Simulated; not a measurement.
# ThGe2 (Cmmm): an atom of Th hops into a vacancy, part 2 of 2

Aim: the barrier for Th11 to jump 4.26 Å into the empty Th site beside it, in a 2×1×1 supercell of ThGe2 (Cmmm) with one Th atom removed. Both ends are relaxed, then joined by a climbing-image band.

DFT PBE, scalar-relativistic, plane waves, PAW. Earlier steps stand in the parts before.

### Step 7. The band

crystal.atoms is the relaxed first end and neb.final_atoms the relaxed second end.

Contents of input.yaml:

```yaml
crystal:
  lattice:
    - [4.063847597, -16.7059049662, 0.0]
    - [2.0319237985, 8.3529524831, 0.0]
    - [0.0, 0.0, 4.1743330779]
  atoms:
    - { symbol: Ge, position: [0.1655091538, 0.7314581071, 0.5] }
    - { symbol: Ge, position: [0.3685664511, 0.3357619955, 0.5] }
    - { symbol: Ge, position: [0.2799192216, 0.5261727511, 0.0] }
    - { symbol: Ge, position: [-0.0413573442, -0.0948934904, 0.5] }
    - { symbol: Th, position: [0.0788489101, 0.8713138794, 0.0] }
    - { symbol: Th, position: [0.451590259, 0.1974485273, 0.0] }
    - { symbol: Ge, position: [0.6701894946, 0.7457870434, 0.5] }
    - { symbol: Ge, position: [0.8612413692, 0.3154806484, 0.5] }
    - { symbol: Ge, position: [0.7502425729, 0.4891023846, 0.0] }
    - { symbol: Ge, position: [0.3950796813, -0.1451687547, 0.5] }
    - { symbol: Th, position: [0.9512537365, 0.1653698968, 0.0] }
basis:
  ecutwfc: 420
  ecutrho_ratio: 4
kpoints:
  mp_grid: { grid: [2, 4, 4] }
hamiltonian:
  xc: pbe
scf:
  occupations: { method: gaussian, width: 0.05 }
output:
  forces: true
  stress: false
  eigenvalues: true
neb:
  images: 3
  climbing: immediate
  f_tol: 0.08
  max_iterations: 30
  order_check: false
  final_atoms:
    - { symbol: Ge, position: [0.12739952, 0.65873091, 0.5] }
    - { symbol: Ge, position: [0.3304569, 0.26303481, 0.5] }
    - { symbol: Ge, position: [0.21604715, 0.46832031, 0.0] }
    - { symbol: Ge, position: [0.10088553, 0.13966053, 0.5] }
    - { symbol: Th, position: [0.04437533, 0.79704375, 0.0] }
    - { symbol: Th, position: [0.41711704, 0.12317859, 0.0] }
    - { symbol: Ge, position: [0.63472474, 0.67901187, 0.5] }
    - { symbol: Ge, position: [0.82577666, 0.24870547, 0.5] }
    - { symbol: Ge, position: [0.74572342, 0.50539049, 0.0] }
    - { symbol: Ge, position: [0.53732348, 0.08938636, 0.5] }
    - { symbol: Th, position: [0.5447125, -0.17087676, 0.0] }
```

The run is started by

```bash
dft run input.yaml --threads 8 --pin off --max-ram 12288MiB --backend cpu --events-out ev --progress --plain --runs-dir out
```

Output, cut to the lines that bear on the results:

```text
Warning: neb: disabling space-group detection — the band's intermediate images generally break the endpoint symmetry, so no spatial operation reduces the k-mesh or symmetrises the density, except that a semilocal band can use its path's symmetry ahead of convergence; time reversal is [...]
Warning: RAYON_NUM_THREADS=8 ignored (pool sized by the plan → 8); use --threads N
[...]
Pseudopotentials: kind: paw
Pseudopotential: Ge, paw, valence charge 14, recommended cutoff 420 eV (normal), Ge.paw
Pseudopotential: Th, paw, valence charge 12, recommended cutoff 420 eV (normal), Th.paw
Functional definition: PBE
[...]
parallel-image band execution: 3 concurrent image workers
NEB image 0
Crystal: 11 atoms, lattice volume = 283.397 Å³
Basis set: ecut = 420 eV, 5525 PW (Γ), FFT grids on a1+2a2, a2, a3, exchange–correlation on 120×120×60 points (8 copies of the dense FFT grid, shifted against one another)
Bands: 89, of which v1, the nominal top of the filled ones, is band 74 counted from 1 (73 counted from 0)
Symmetry: 1 space group operations
k-points: 20 of 32 (time reversal used)
[...]
SCF iter   1: F=—  HF=-74064.271181 eV  |F-HF|=—  |Δ(HF+E_count)|=         —  Δρ=4.75e-3  dr2=7.69e-2  ethr=1.77e-3  ⟨swp⟩=5.4  Hψ=6280  notcnv=0  defer=8
[...]
NEB image 4
[...]
NEB end point (image 0): max|allowed force component| = 8.832e-3 eV/Å (the criterion of neb.relax_end_points is 1.600e-2)
NEB end point (image 4): max|allowed force component| = 8.824e-3 eV/Å (the criterion of neb.relax_end_points is 1.600e-2)
NEB image 1
[...]
NEB image 2
[...]
NEB image 3
[...]
SCF iter   5: F=—  HF=-74060.719255 eV  |F-HF|=—  |Δ(HF+E_count)|=   1.02e-4  Δρ=7.79e-5  dr2=3.98e-5  ethr=4.86e-7  ⟨swp⟩=2.0  Hψ=2123  notcnv=0  defer=175
```

### Step 8. The log goes on: hop of Th into the vacancy

Output, continued, cut to the lines that bear on the results:

```text
SCF iter   6: F=—  HF=-74060.719316 eV  |F-HF|=—  |Δ(HF+E_count)|=   6.15e-5  Δρ=2.15e-5  dr2=3.50e-6  ethr=2.69e-8  ⟨swp⟩=2.0  Hψ=3101  notcnv=0  defer=175
[...]
NEB iter   1: max|band force component| = 5.643e0 eV/Å  barrier→ = 9.0693 eV  barrier← = 9.0693 eV  CI = image 2  Δτ_max = 0.2000 Å  (43 SCF iters)
[...]
NEB iter   7: max|band force component| = 1.070e0 eV/Å  barrier→ = 1.6759 eV  barrier← = 1.6759 eV  CI = image 2  Δτ_max = 0.1995 Å  (27 SCF iters)
NEB iter   8: max|band force component| = 6.146e-1 eV/Å  barrier→ = 1.4084 eV  barrier← = 1.4084 eV  CI = image 2  Δτ_max = 0.2000 Å  (27 SCF iters)
```

### Step 9. The log goes on: hop of Th into the vacancy

Output, continued, cut to the lines that bear on the results:

```text
NEB iter   9: max|band force component| = 3.390e-1 eV/Å  barrier→ = 1.3532 eV  barrier← = 1.3532 eV  CI = image 2  Δτ_max = 0.0951 Å  (25 SCF iters)
[...]
NEB iter  12: max|band force component| = 1.333e-1 eV/Å  barrier→ = 1.2939 eV  barrier← = 1.2939 eV  CI = image 2  Δτ_max = 0.0219 Å  (20 SCF iters)
[...]
NEB iter  15: max|band force component| = 3.720e-1 eV/Å  barrier→ = 1.2937 eV  barrier← = 1.2937 eV  CI = image 2  Δτ_max = 0.1756 Å  (17 SCF iters)
[...]
NEB iter  18: max|band force component| = 2.224e-1 eV/Å  barrier→ = 1.2937 eV  barrier← = 1.2937 eV  CI = image 2  Δτ_max = 0.1104 Å  (19 SCF iters)
NEB iter  19: max|band force component| = 1.008e-1 eV/Å  barrier→ = 1.2937 eV  barrier← = 1.2937 eV  CI = image 2  Δτ_max = 0.0231 Å  (17 SCF iters)
[...]
    - [0.0, 0.0, 4.1743330779]
  atoms:
    - { symbol: Ge, position: [0.11495754129941478, 0.6566781167058557, 0.5000000879337014] }
    - { symbol: Ge, position: [0.3810082400849114, 0.3378155678724055, 0.5000000867901948] }
    - { symbol: Ge, position: [0.24800264641585293, 0.49726455948643017, 1.4779618891190564e-7] }
    - { symbol: Ge, position: [0.0027123769263266923, 0.023553045191911516, 0.5000000875374083] }
    - { symbol: Th, position: [0.08893266007724232, 0.9031491434153127, 4.436539654066712e-8] }
    - { symbol: Th, position: [0.40702902083035913, 0.09132720866972499, 4.565894394250576e-8] }
    - { symbol: Ge, position: [0.7132551830798532, 0.6716432352315705, 0.49999982940755056] }
    - { symbol: Ge, position: [0.7826730731628688, 0.32284527054232803, 0.4999998298436357] }
    - { symbol: Ge, position: [0.7479796522556821, 0.49724988152707666, 1.923688484938146e-7] }
    - { symbol: Ge, position: [0.4932522864539469, -0.02906576950651596, 0.5000000878468583] }
    - { symbol: Th, position: [0.7480102073635422, -0.002750599886100158, -4.395487271321351e-7] }
```

Wall time 13 min (8 threads of Arm Neoverse V1, shared host); peak memory 2.6 GiB.

### Step 10. The band, image by image

Images 0 and 4 are the ends. Energies count from image 0; the path length is the program's own measure over all atoms.

```
image  path (Å)  energy (eV)  Ge9–Ge10 (Å)  Ge4–Ge9 (Å)  Ge3–Ge4 (Å)  Ge3–Ge10 (Å)    Th11 x y z (Å)  band force (eV/Å)
    0     0.000       0.0000          3.50         2.69         3.31          2.51  4.20 -14.51 0.00                  -
    1     2.172       0.1057          2.92         3.08         2.82          2.84  4.02 -14.30 0.00              0.030
   2*     4.344       1.2937          2.97         2.97         2.87          2.87  3.03 -12.52 0.00              0.003
    3     6.517       0.1060          3.09         2.92         2.84          2.82  2.05 -10.74 0.00              0.031
    4     8.689       0.0000          2.69         3.50         2.51          3.31  1.87 -10.53 0.00                  -
```

The star marks the climbing image.

image, energy (eV) and a bar:
```
        0      0.000 
        1      0.106 ##
        2      1.294 ##############################
        3      0.106 ##
        4      0.000
```

The top of the band by iteration:

```
iteration  highest image above image 0 (eV)  largest band force (eV/Å)
        1                            9.0693                      5.643
        3                            4.7140                      3.355
        5                            2.6584                      2.112
        7                            1.6758                      1.070
        9                            1.3532                      0.339
       11                            1.2953                      0.090
       13                            1.2937                      0.176
       15                            1.2937                      0.372
       17                            1.2937                      0.522
       19                            1.2937                      0.101
       20                            1.2937                      0.031
```

Positions of all images (Å):

```xyz
11
Lattice="4.064 -16.706 0.000 2.032 8.353 0.000 0.000 0.000 4.174" Properties=species:S:1:pos:R:3 pbc="T T T" image=0 dE=0.0000
Ge    2.159    3.345    2.087
Ge    2.180   -3.353    2.087
Ge    2.207   -0.281    0.000
Ge   -0.361   -0.102    2.087
Th    2.091    5.961    0.000
Th    2.236   -5.895    0.000
Ge    4.239   -4.967    2.087
Ge    4.141  -11.753    2.087
Ge    4.043   -8.448    0.000
Ge    1.311   -7.813    2.087
Th    4.202  -14.510    0.000
11
Lattice="4.064 -16.706 0.000 2.032 8.353 0.000 0.000 0.000 4.174" Properties=species:S:1:pos:R:3 pbc="T T T" image=1 dE=0.1057
Ge    1.882    3.587    2.087
Ge    2.155   -3.586    2.087
Ge    2.032   -0.118    0.000
Ge    0.153    0.080    2.087
Th    2.123    6.013    0.000
Th    1.833   -6.034    0.000
Ge    3.912   -5.632    2.087
Ge    3.843  -10.127    2.087
Ge    3.977   -8.309    0.000
Ge    1.931   -8.397    2.087
Th    4.022  -14.296    0.000
11
Lattice="4.064 -16.706 0.000 2.032 8.353 0.000 0.000 0.000 4.174" Properties=species:S:1:pos:R:3 pbc="T T T" image=2 dE=1.2937
Ge    1.801    3.565    2.087
Ge    2.235   -3.543    2.087
Ge    2.018    0.011    0.000
Ge    0.059    0.151    2.087
Th    2.197    6.058    0.000
Th    1.840   -6.037    0.000
Ge    4.263   -6.305    2.087
Ge    3.837  -10.379    2.087
Ge    4.050   -8.342    0.000
Ge    1.945   -8.483    2.087
Th    3.034  -12.519    0.000
11
Lattice="4.064 -16.706 0.000 2.032 8.353 0.000 0.000 0.000 4.174" Properties=species:S:1:pos:R:3 pbc="T T T" image=3 dE=0.1060
Ge    1.881    3.607    2.087
Ge    2.154   -3.566    2.087
Ge    2.004    0.139    0.000
Ge    0.074    0.066    2.087
Th    2.204    6.056    0.000
Th    1.913   -5.991    0.000
Ge    4.258   -6.557    2.087
Ge    4.189  -11.052    2.087
Ge    4.123   -8.376    0.000
Ge    1.851   -8.412    2.087
Th    2.047  -10.742    0.000
11
Lattice="4.064 -16.706 0.000 2.032 8.353 0.000 0.000 0.000 4.174" Properties=species:S:1:pos:R:3 pbc="T T T" image=4 dE=0.0000
Ge    1.856    3.374    2.087
Ge    1.877   -3.323    2.087
Ge    1.830    0.303    0.000
Ge    0.694   -0.519    2.087
Th    1.800    5.916    0.000
Th    1.945   -5.939    0.000
Ge    3.959   -4.932    2.087
Ge    3.861  -11.718    2.087
Ge    4.057   -8.236    0.000
Ge    2.365   -8.230    2.087
Th    1.866  -10.527    0.000
```

### Step 11. What came out

The summary covers parts 1 to 2.

```
                    quantity                                        value
 relaxation of the first end  0.31 eV gained, farthest move 0.90 Å (Ge10)
relaxation of the second end   0.31 eV gained, farthest move 0.90 Å (Ge4)
            barrier forwards                                      1.29 eV
           barrier backwards                                      1.29 eV
second end relative to first                                     0.000 eV
               highest image                        2 of 0 to 4, climbing
             band iterations                                           20
```

Along this path the system climbs 1.29 eV from the first end (50 kT at 300 K), which at an assumed attempt frequency of 10^13 s⁻¹ means a rate near 10^-9 s⁻¹. The ends differ by 1 meV at most. The input switches the test of curvatures off, so the top was not shown to be a first-order saddle. In 11 atoms the vacancy feels its images, and neither cell size nor mesh was tested. The volume was held, and the relaxed vacancy cell stands at -0.5 GPa. Spin–orbit coupling is left out, though the cell holds Th; in elements this heavy it can shift levels and gaps by tenths of an eV. The k-mesh is coarse, so small energy differences aren't converged.
